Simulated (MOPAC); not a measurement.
# CsI (SMILES [I][Cs]) at AM1

What is the vertical ionisation energy of CsI at AM1? 

The results are computed with MOPAC 23.2.5.

1 further run of the same task is left out (set aside as unsound or not needed).

**What was measured.**

From Huber and Herzberg, Constants of Diatomic Molecules, for the gas: harmonic wavenumber 119.178 cm⁻¹.

How close the calculation comes is told below.

## (1) Starting point

CsI: 2 atoms, total charge 0, spin state singlet. As SMILES, `[I][Cs]`. The shape was relaxed beforehand at AM1.

Bond lengths: I1–Cs2 3.309 Å.

## (2) The harmonic vibrations at AM1

csi.mop

```
AM1 SINGLET FORCE THERMO(200,600,200) THREADS=1 AUX(PRECISION=6)
CsI, AM1

I      0.001141 +1     0.007393 +1     0.014037 +1
Cs     0.017741 +1    -0.008101 +1     3.322910 +1
```

Run with:

```console
$ mopac csi.mop
```

csi.out, cut to the lines that bear on the results:

```text
MOPAC v23.2.5
AM1 CALCULATION RESULTS
[...]
           Empirical Formula: I Cs  =     2 atoms
      MOLECULAR POINT GROUP   :   C*v
[...]
 DIPOLE           X         Y         Z       TOTAL
 POINT-CHG.    11.092     0.000     0.000    11.092
 HYBRID         0.542     0.000     0.000     0.542
 SUM           11.634     0.000     0.000    11.634
          GRADIENT NORM =   0.01388
[...]
          ZERO POINT ENERGY       0.124 KCAL/MOL
[...]
 FREQUENCY            87.03         I 1 -- Cs2        +100.0% (100.0%)    100.0%
[...]
   TEMP. (K)   PARTITION FUNCTION   H.O.F.    ENTHALPY  HEAT CAPACITY ENTROPY
                                   KCAL/MOL   CAL/MOLE    CAL/K/MOL  CAL/K/MOL
 298.00  VIB.     0.2915D+01                   476.4590     1.9582     3.7248
         ROT.     0.8733D+04                   592.1869     1.9872    20.0208
         INT.     0.2546D+05                  1068.6459     3.9454    23.7456
         TRA.     0.4049D+28                  1480.4672     4.9680    42.5618
         TOT.                      -26.630    2549.1130     8.9134    66.3074
 200.00  VIB.     0.2149D+01                   285.9239     1.9235     2.9499
         ROT.     0.5861D+04                   397.4409     1.9872    19.2284
[...]
           FORCE CONSTANT IN CARTESIAN COORDINATES (Millidynes/A)
    ATOM   CHEMICAL       X               Y               Z
   NUMBER   SYMBOL  FORCE CONSTANT  FORCE CONSTANT  FORCE CONSTANT
      1       I        0.289701        0.000398        0.000398
      2      Cs        0.289701        0.000398        0.000398
[...]
 * JOB ENDED NORMALLY *
[...]
```

Wall time 0.06 s (1 thread of Arm Neoverse N1, shared host).

## (3) The doublet cation: a single-point energy at AM1

input.mop

```
DISP CHARGE=1 UHF 1SCF AM1 AUX(PRECISION=9) THREADS=1
CsI

I 0.001141 1 0.007393 1 0.014037 1
Cs 0.017741 1 -0.008101 1 3.322910 1
```

Run with:

```console
$ mopac input.mop
```

input.out, cut to the lines that bear on the results:

```text
MOPAC v23.2.5
AM1 CALCULATION RESULTS
[...]
           Empirical Formula: I Cs  =     2 atoms
      MOLECULAR POINT GROUP   :   C*v
[...]
     SCF FIELD WAS ACHIEVED
[...]
                              SUM =        107.54077 KCAL/MOL = FINAL HEAT OF FORMATION
          TOTAL ENERGY            =       -347.25413 EV
          ELECTRONIC ENERGY       =       -372.91583 EV
          CORE-CORE REPULSION     =         25.66170 EV
          COSMO AREA              =        214.42 SQUARE ANGSTROMS
          COSMO VOLUME            =        288.29 CUBIC ANGSTROMS
          IONIZATION POTENTIAL    =         14.513198 EV
          ALPHA SOMO LUMO (EV)    =        -15.137 -3.309
          BETA  SOMO LUMO (EV)    =        -14.513 -5.416
          NO. OF ALPHA ELECTRONS  =          4
          NO. OF BETA  ELECTRONS  =          3
          MOLECULAR WEIGHT        =        259.8099         POINT GROUP:  C*v
[...]
                             CARTESIAN COORDINATES
   1    I        0.001141000     0.007393000     0.014037000
   2   Cs        0.017741000    -0.008101000     3.322910000
           Empirical Formula: I Cs  =     2 atoms
      MOLECULAR POINT GROUP   :   C*v
[...]
              NET ATOMIC CHARGES AND DIPOLE CONTRIBUTIONS
  ATOM NO.   TYPE          CHARGE      No. of ELECS.   s-Pop       p-Pop
    1          I           0.076881        6.9231     1.96872     4.95439
    2         Cs           0.923119        0.0769     0.00021     0.07667
 DIPOLE           X         Y         Z       TOTAL
 POINT-CHG.     0.033    -0.031     6.541     6.541
 HYBRID         0.001    -0.001     0.202     0.202
 SUM            0.034    -0.032     6.743     6.743
[...]
                    (S**2)  =    0.750205
[...]
 * JOB ENDED NORMALLY *
[...]
```

Run time: 0.04 s. Hardware: 1 thread of Arm Neoverse N1, shared host.

## (4) What came out

At AM1:

```
                                          quantity           value
                     run 2, AM1: heat of formation  -26.6 kcal/mol
                   run 2, AM1: harmonic wavenumber         87 cm⁻¹
                     run 2, AM1: zero-point energy      0.5 kJ/mol
                      doublet cation: total energy    -12.76135 Eh
        doublet cation: HOMO energy (over α and β)       -14.51 eV
        doublet cation: LUMO energy (over α and β)        -5.42 eV
                 doublet cation: heat of formation  107.5 kcal/mol
                              doublet cation: ⟨S²⟩           0.750
vertical ionisation energy (to the doublet cation)        5.818 eV
```

What this shows: The vertical ionisation energy comes to 5.82 eV (134 kcal/mol). The one mode (run 2, AM1) is real, so the shape is a minimum at this level. The measured harmonic wavenumber is 119 cm⁻¹ (Huber and Herzberg, Constants of Diatomic Molecules); the computed value is 32 cm⁻¹ (27 %) too low.
